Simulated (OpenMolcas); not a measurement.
# Ni²⁺ among point charges: CASSCF and CASPT2 levels and susceptibility

Aim: the splitting of the states of Ni²⁺ in the field of 6 point charges, its lowest levels with spin-orbit coupling and its magnetic susceptibility.

Method: state-averaged CASSCF and CASPT2, spin-orbit coupling by RASSI with atomic mean-field integrals. Code: OpenMolcas 26.06.

### 1 What is computed

- Species: Ni²⁺ (nickel, Z = 28, 26 electrons)
- Basis: ANO-RCC-VTZP [6s5p3d2f1g], 59 functions
- Scalar Hamiltonian: DKH2, point nucleus
- Inactive shells: 1s 2s 2p 3s 3p
- Active space: 8 electrons in 5 orbitals (3d)
- Some configurations of this space: 3d⁸
- Orbitals: optimised for each spin and parity, averaged over all roots

Outer shells as boxes (Hund's rule):

3d8
```
3d [↑↓][↑↓][↑↓][↑ ][↑ ]
```

The ion sits among 6 point charges of -1 e arranged as a tetragonal octahedron (D4h), 1.73 Å from the ion, with the axial distance 1.765 Å.

Each step is its own input file, run in one work folder so that later steps find the files of earlier ones. Labels, J, g values, rates, χT and fits are worked out afterwards by a script from the matrices that RASSI stores. The input lists half of the charges; inversion (Group=XYZ) makes the rest.

### 2 GATEWAY and SEWARD: basis and integrals

The input, a.inp:

```
&GATEWAY
Coord
1

Ni 0.0 0.0 0.0
Basis=ANO-RCC-VTZP
Group=XYZ
NoMove
AngMom=0.0 0.0 0.0
AMFI
XField
3 Angstrom 0
1.730000 0.000000 0.000000 -1.000000
0.000000 1.730000 0.000000 -1.000000
0.000000 0.000000 1.764600 -1.000000
&SEWARD
```

Launch:

```console
> OMP_NUM_THREADS=1 MOLCAS_MEM=1689 MOLCAS_PROJECT=a pymolcas a.inp > a.log
```

The log of the run:

```text
Basis set label: NI.ANO-RCC...6S5P3D2F1G.

      Electronic valence basis set:
      ------------------
      Associated Effective Charge  28.000000 au
      Associated Actual Charge     28.000000 au
      Nuclear Model: Point charge

      Shell  nPrim  nBasis  Cartesian Spherical Contaminant
         s      21       6        X
         p      15       5        X
         d      10       3                 X
         f       6       2                 X
         g       4       1                 X
                  Relativistic Douglas-Kroll-Hess integrals:
                    - DKH order of Hamiltonian: 2
                    - DKH order of Properties : 0
                  Atomic mean-field integrals
```

### 3 CASSCF: triplets of even parity, 10 roots

The input, a.inp:

```
&RASSCF
FileOrb=start.orb
Symmetry=1
Spin=3
nActEl=8 0 0
Inactive=3 6
Ras2=5 0
CIRoot=10 10 1
SDav=10
CIMx=300
Iter=120 100
PrWF=0.3
OrbListing=Nothing
MaxOrb=0
>>> COPY $Project.JobIph JOB001
```

start.orb holds the contracted functions of the basis, ordered by shell, or the orbitals of the step before.

The log of the run:

```text
Wave function specifications:
      -----------------------------

      Number of closed shell electrons          18
      Number of electrons in active shells       8
      Max number of holes in RAS1 space          0
      Max nr of electrons in RAS3 space          0
      Number of inactive orbitals                9
      Number of active orbitals                  5
      Number of secondary orbitals              45
      Spin quantum number                      1.0
      State symmetry                             1
Orbital specifications:
      -----------------------

      Symmetry species                           1   2
                                                ag  au
      Frozen orbitals                            0   0
      Inactive orbitals                          3   6
      Active orbitals                            5   0
      RAS1 orbitals                              0   0
      RAS2 orbitals                              5   0
      RAS3 orbitals                              0   0
      Secondary orbitals                        22  23
      Deleted orbitals                           0   0
      Number of basis functions                 30  29
      Number of CSFs                            10
      Number of root(s) required                10
      Iter CI   SX   CI       RASSCF       Energy    max ROT     max BLB   max BLB  Level Ln srch  Step   QN
          iter iter root      energy       change     param      element    value   shift minimum  type update
 Nr of preliminary CI iterations:   1
      Total energies have been shifted. Add                -1000.00 au
        1   1   10    0  -521.73836226    0.00E+00   1.10E-01*   8  16 1  3.34E-01*  0.02   0.00    SX    NO
        2   1   11    0  -521.79001417   -5.17E-02* -5.64E-02    6  12 2  2.68E-01*  0.35   0.00    SX    NO
        3   1   11    0  -521.81401601   -2.40E-02*  4.29E-02    4  10 2 -1.86E-01*  0.11   0.00    SX    NO
        4   1   11    0  -521.82098270   -6.97E-03* -3.69E-02    6  12 2  1.55E-01*  0.29   0.00    SX    NO
        5   1   11    0  -521.82849111   -7.51E-03*  1.49E-02    5  11 2 -1.23E-01*  0.14   0.57    LS   YES
        6   1   10    0  -521.83938695   -1.09E-02*  1.13E-03    5  11 2 -1.01E-02*  0.20   1.07    QN   YES
        7   1    8    0  -521.83944464   -5.77E-05*  2.03E-04    8  16 1  6.67E-04*  0.21   1.05    QN   YES
        8   1    7    0  -521.83944545   -8.11E-07*  1.29E-04    4  12 1 -2.08E-04*  0.21   1.38    QN   YES
        9   1    6    0  -521.83944556   -1.08E-07* -3.72E-05    6  12 2  4.95E-05   0.21   1.08    QN   YES
       10   1    5    0  -521.83944556   -4.19E-09  -2.73E-05    6   9 1 -1.81E-05   0.21   1.56    QN   YES
      Convergence after 10 iterations
       11   1    5    0  -521.83944556   -1.11E-09  -2.73E-05    5  11 2 -5.45E-06   0.21   1.56    QN   YES
      Natural orbitals and occupation numbers for root  1
      sym 1:   2.000000   2.000000   1.000000   2.000000   1.000000
      Natural orbitals and occupation numbers for root  2
      sym 1:   2.000000   1.915694   1.915694   1.084306   1.084306
      Natural orbitals and occupation numbers for root  3
      sym 1:   2.000000   1.084306   1.084306   1.915694   1.915694
::    RASSCF root number  1 Total energy:  -1521.88531804
::    RASSCF root number  2 Total energy:  -1521.86987349
::    RASSCF root number  3 Total energy:  -1521.86987349
::    RASSCF root number  4 Total energy:  -1521.86926398
::    RASSCF root number  5 Total energy:  -1521.85735654
::    RASSCF root number  6 Total energy:  -1521.85735654
::    RASSCF root number  7 Total energy:  -1521.85725482
::    RASSCF root number  8 Total energy:  -1521.77733671
::    RASSCF root number  9 Total energy:  -1521.77541100
::    RASSCF root number 10 Total energy:  -1521.77541100
```

### 4 Reference wave functions, singlets of even parity, 15 roots

The input, a.inp:

```
&RASSCF
FileOrb=start.orb
Symmetry=1
Spin=1
nActEl=8 0 0
Inactive=3 6
Ras2=5 0
CIRoot=15 15 1
SDav=15
CIMx=300
Iter=120 100
PrWF=0.3
OrbListing=Nothing
MaxOrb=0
>>> COPY $Project.JobIph JOB002
```

The log of the run:

```text
Wave function specifications:
      -----------------------------

      Number of closed shell electrons          18
      Number of electrons in active shells       8
      Max number of holes in RAS1 space          0
      Max nr of electrons in RAS3 space          0
      Number of inactive orbitals                9
      Number of active orbitals                  5
      Number of secondary orbitals              45
      Spin quantum number                      0.0
      State symmetry                             1
Orbital specifications:
      -----------------------

      Symmetry species                           1   2
                                                ag  au
      Frozen orbitals                            0   0
      Inactive orbitals                          3   6
      Active orbitals                            5   0
      RAS1 orbitals                              0   0
      RAS2 orbitals                              5   0
      RAS3 orbitals                              0   0
      Secondary orbitals                        22  23
      Deleted orbitals                           0   0
      Number of basis functions                 30  29
      Number of CSFs                            15
      Number of root(s) required                15
      Iter CI   SX   CI       RASSCF       Energy    max ROT     max BLB   max BLB  Level Ln srch  Step   QN
          iter iter root      energy       change     param      element    value   shift minimum  type update
 Nr of preliminary CI iterations:   1
      Total energies have been shifted. Add                -1000.00 au
        1   1    8    0  -521.75280374    0.00E+00  -3.51E-03    4  12 1 -9.31E-03*  0.20   0.00    SX    NO
        2   1   10    0  -521.75292453   -1.21E-04* -1.42E-03    4  12 2 -9.63E-03*  0.19   0.00    SX    NO
        3   1    9    0  -521.75294054   -1.60E-05*  1.46E-03    4  12 2  6.20E-03*  0.20   0.00    SX    NO
        4   1    9    0  -521.75295021   -9.67E-06*  1.18E-03    5  11 2 -5.66E-03*  0.19   0.00    SX    NO
        5   1    9    0  -521.75295687   -6.66E-06*  5.41E-04    4  12 2  4.70E-03*  0.20   0.54    LS   YES
        6   1    6    0  -521.75297394   -1.71E-05* -9.26E-06    5  11 2 -3.84E-05   0.20   1.00    QN   YES
        7   1    5    0  -521.75297394   -2.90E-09   5.34E-06    6  10 2 -1.15E-05   0.20   1.31    QN   YES
      Convergence after  7 iterations
        8   1    5    0  -521.75297394   -2.32E-10   5.34E-06    6  10 1  1.45E-06   0.20   1.31    QN   YES
      Natural orbitals and occupation numbers for root  1
      sym 1:   1.931135   1.755966   1.136852   1.931135   1.244912
      Natural orbitals and occupation numbers for root  2
      sym 1:   1.818079   2.000000   1.181921   1.818079   1.181921
      Natural orbitals and occupation numbers for root  3
      sym 1:   1.311110   1.688890   1.311110   1.688890   2.000000
::    RASSCF root number  1 Total energy:  -1521.80105363
::    RASSCF root number  2 Total energy:  -1521.80062793
::    RASSCF root number  3 Total energy:  -1521.79021981
::    RASSCF root number  4 Total energy:  -1521.79021981
::    RASSCF root number  5 Total energy:  -1521.78942650
::    RASSCF root number  6 Total energy:  -1521.75670482
::    RASSCF root number  7 Total energy:  -1521.75526248
::    RASSCF root number  8 Total energy:  -1521.75223079
::    RASSCF root number  9 Total energy:  -1521.75223079
::    RASSCF root number 10 Total energy:  -1521.74778422
::    RASSCF root number 11 Total energy:  -1521.74664415
::    RASSCF root number 12 Total energy:  -1521.74453896
::    RASSCF root number 13 Total energy:  -1521.74453896
::    RASSCF root number 14 Total energy:  -1521.74351144
::    RASSCF root number 15 Total energy:  -1521.57961481
```

### 5 RASSI: spin-orbit coupling between the states

The input, a.inp:

```
&RASSI
NrOfJobIphs=2 10 15
1 2 3 4 5 6 7 8 9 10
1 2 3 4 5 6 7 8 9 10 11 12 13 14 15
IphNames
JOB001
JOB002
EJob
SpinOrbit
DIPRint=1.0
SOCoupling=1000.0
Subsets=2
Property=9
'ANGMOM' 1 'ANGMOM' 2 'ANGMOM' 3 'MLTPL  1' 1 'MLTPL  1' 2 'MLTPL  1' 3
'AMFI' 1 'AMFI' 2 'AMFI' 3
SOProperty=3
'ANGMOM' 1 'ANGMOM' 2 'ANGMOM' 3
```

The log of the run:

```text
SPIN-FREE ENERGIES:
  (Shifted by EMIN (a.u.) =      -1521.8853180416)

 SF State       Relative EMIN(au)   Rel lowest level(eV)    D:o, cm**(-1)      L_eff

     1             0.0000000000        0.0000000000              0.0000         3.0
     2             0.0154445504        0.4202676276           3389.6870         3.0
     3             0.0154445504        0.4202676276           3389.6870         3.0
     4             0.0160540584        0.4368531844           3523.4586         3.0
     5             0.0279615058        0.7608713343           6136.8412         3.0
     6             0.0279615058        0.7608713343           6136.8412         3.0
     7             0.0280632244        0.7636392397           6159.1658         3.0
    11             0.0842644134        2.2929515003          18493.9011         2.2
    12             0.0846901067        2.3045352052          18587.3300         2.2
    13             0.0950982276        2.5877546036          20871.6485         2.1
    14             0.0950982276        2.5877546036          20871.6485         2.1
    15             0.0958915442        2.6093418477          21045.7613         2.1
     8             0.1079813306        2.9383216948          23699.1627         1.0
    10             0.1099070426        2.9907229883          24121.8077         1.0
     9             0.1099070426        2.9907229883          24121.8077         1.0
    16             0.1286132245        3.4997441288          28227.3400         4.0
    17             0.1300555623        3.5389921398          28543.8966         4.0
    18             0.1330872469        3.6214884795          29209.2744         4.0
    19             0.1330872469        3.6214884795          29209.2744         4.0
    20             0.1375338175        3.7424858305          30185.1839         3.9
    21             0.1386738937        3.7735088828          30435.4017         3.9
    22             0.1407790815        3.8307939629          30897.4370         4.0
    23             0.1407790815        3.8307939629          30897.4370         4.0
    24             0.1418066023        3.8587542263          31122.9518         4.0
    25             0.3057032292        8.3186086473          67094.1035         0.1
     Dipole printing threshold changed to   1.00000000E+00
Eigenvalues of complex Hamiltonian:
   -----------------------------------
  (Shifted by EMIN (a.u.) =      -1521.8853180416)

 SO State       Relative EMIN(au)   Rel lowest level(eV)    D:o, cm**(-1)     J-value

     1            -0.0011456064        0.0000000000              0.0000         3.1
     2            -0.0011390894        0.0001773391              1.4303         2.8
     3            -0.0011390894        0.0001773391              1.4303         2.8
     4             0.0129123752        0.3825371682           3085.3703         2.6
     5             0.0136154310        0.4016682905           3239.6732         3.3
     6             0.0136625239        0.4029497550           3250.0090         2.1
     7             0.0143184642        0.4207987993           3393.9712         3.1
     8             0.0143184642        0.4207987993           3393.9712         3.1
     9             0.0167182532        0.4861003839           3920.6640         2.4
    10             0.0167182532        0.4861003839           3920.6640         2.4
    11             0.0167370646        0.4866122684           3924.7926         2.3
    12             0.0171479376        0.4977926938           4014.9688         2.4
    13             0.0234233584        0.6685555924           5392.2645         3.3
    14             0.0263522074        0.7482536330           6035.0726         2.8
    15             0.0263522074        0.7482536330           6035.0726         2.8
    16             0.0266700023        0.7569012724           6104.8205         2.6
    17             0.0304692423        0.8602838616           6938.6573         2.0
    18             0.0308478901        0.8705873926           7021.7609         2.1
    19             0.0308478901        0.8705873926           7021.7609         2.1
    20             0.0311851665        0.8797651493           7095.7845         1.5
    21             0.0315335760        0.8892458552           7172.2515         2.1
    22             0.0840147321        2.3173308645          18690.5339         2.0
    23             0.0844468414        2.3290891572          18785.3709         1.3
    24             0.0938668864        2.5854216412          20852.8318         1.8
    25             0.0938668864        2.5854216412          20852.8318         1.8
    26             0.0946711727        2.6073073849          21029.3523         1.1
    27             0.1075955832        2.9589985133          23865.9325         2.0
    28             0.1085136048        2.9839791523          24067.4150         1.6
    29             0.1085136048        2.9839791523          24067.4150         1.6
    30             0.1090337830        2.9981339217          24181.5809         1.0
    31             0.1098829220        3.0212401721          24367.9454         1.0
    32             0.1108661921        3.0479963152          24583.7482         0.9
    33             0.1108661921        3.0479963152          24583.7482         0.9
    34             0.1114016352        3.0625664634          24701.2644         1.0
    35             0.1121524017        3.0829958597          24866.0386         0.2
    36             0.1287104377        3.5335629725          28500.1074         2.8
    37             0.1301383233        3.5724177205          28813.4921         1.6
    38             0.1331693358        3.6548957730          29478.7224         3.7
    39             0.1331693358        3.6548957730          29478.7224         3.7
    40             0.1376488455        3.7767894405          30461.8612         3.1
    41             0.1387981748        3.8080642843          30714.1098         3.4
Weights of the five most important spin-orbit-free states for each spin-orbit state.

 SO State  Total energy (au)           Spin-free states, spin, and weights
 -------------------------------------------------------------------------------------------------------
    1        -0.001146       1 1.0  0.9406    2 1.0  0.0289    3 1.0  0.0289    6 1.0  0.0005    5 1.0  0.0005
    2        -0.001139       1 1.0  0.9411    4 1.0  0.0278    2 1.0  0.0172    3 1.0  0.0129    7 1.0  0.0003
    3        -0.001139       1 1.0  0.9411    4 1.0  0.0278    3 1.0  0.0172    2 1.0  0.0129    7 1.0  0.0003
    4         0.012912       3 1.0  0.4633    2 1.0  0.4633    7 1.0  0.0458    5 1.0  0.0131    6 1.0  0.0131
    5         0.013615       4 1.0  0.5792    2 1.0  0.1659    3 1.0  0.1659    6 1.0  0.0438    5 1.0  0.0438
    6         0.013663       3 1.0  0.4713    2 1.0  0.4713    5 1.0  0.0285    6 1.0  0.0285   17 0.0  0.0004
    7         0.014318       2 1.0  0.5106    4 1.0  0.3746    3 1.0  0.0515    7 1.0  0.0340    6 1.0  0.0207
    8         0.014318       3 1.0  0.5106    4 1.0  0.3746    2 1.0  0.0515    7 1.0  0.0340    5 1.0  0.0207
    9         0.016718       4 1.0  0.5404    3 1.0  0.1867    2 1.0  0.1747    1 1.0  0.0564    5 1.0  0.0144
   10         0.016718       4 1.0  0.5404    2 1.0  0.1867    3 1.0  0.1747    1 1.0  0.0564    6 1.0  0.0144
   11         0.016737       2 1.0  0.4491    3 1.0  0.4491    1 1.0  0.0581    5 1.0  0.0210    6 1.0  0.0210
   12         0.017148       4 1.0  0.3610    2 1.0  0.3195    3 1.0  0.3195    5 1.0  0.0001    6 1.0  0.0001
```

These steps took 5.8 s in all on 1 thread of Intel Xeon Platinum 8488C (Sapphire Rapids), shared host.

States without spin-orbit coupling:

```
state  degeneracy  E (cm-1)  free-ion L (%)
  3B1           1         0         F (100)
   3E           2      3390         F (100)
  3B2           1      3523         F (100)
   3E           2      6137         F (100)
  3A2           1      6159          F (99)
  1A1           1     18494          D (93)
  1B1           1     18587          D (93)
   1E           2     20872          D (98)
  1B2           1     21046          D (98)
  3A2           1     23699          P (99)
   3E           2     24122         P (100)
  1A1           1     28227          G (99)
  1A2           1     28544         G (100)
   1E           2     29209         G (100)
  1A1           1     30185          G (94)
  1B1           1     30435          G (93)
   1E           2     30897          G (98)
  1B2           1     31123          G (98)
  1A1           1     67094         S (100)
```

With spin-orbit coupling:

```tsv
E (cm-1)	Degeneracy	Label	2S+1	g
0.0	1	B2	3	
1.4	2	E	3	0.00 0.00 5.23
3085	1	A1	3	
3240	1	B1	3	
3250	1	A2	3	
3394	2	E	3	0.00 0.00 1.36
3921	2	E	3	0.00 0.00 2.30
3925	1	B2	3	
4015	1	B1	3	
5392	1	A1	3	
6035	2	E	3	0.00 0.00 0.42
6105	1	A2	3	
6939	1	B2	3	
7022	2	E	3	0.00 0.00 1.33
7096	1	B1	3	
7172	1	A1	3	
18691	1	A1	1	
18785	1	B1	1	
20853	2	E	1	0.00 0.00 1.96
21029	1	B2	1	
23866	1	A1	3	
24067	2	E	3	0.00 0.00 3.61
24182	1	B1	3	
24368	1	B2	3
```

Principal g values are given for doublets only; a zero marks a field direction without first-order Zeeman splitting.

Powder χT (cm³ K/mol): 1.62 at 2 K, 1.71 at 5 K, 1.73 at 10 K, 1.74 at 20 K, 1.76 at 50 K, 1.78 at 100 K, 1.81 at 150 K, 1.84 at 200 K, 1.87 at 250 K, 1.90 at 300 K.

Orbitals of the lowest block (energies include the constant potential of the surroundings):

```
shell     space  energy (hartree)  mean occupation  ⟨r²⟩ (bohr²)
   1s  inactive         -307.6930            2.000       0.00389
   2s  inactive          -37.5301            2.000        0.0700
   2p  inactive          -31.9962            6.000        0.0566
   3s  inactive           -3.9027            2.000         0.633
   3p  inactive           -2.2100            6.000         0.717
   3d      RAS2                              8.000          1.19
```

[end of part 1 of 2]
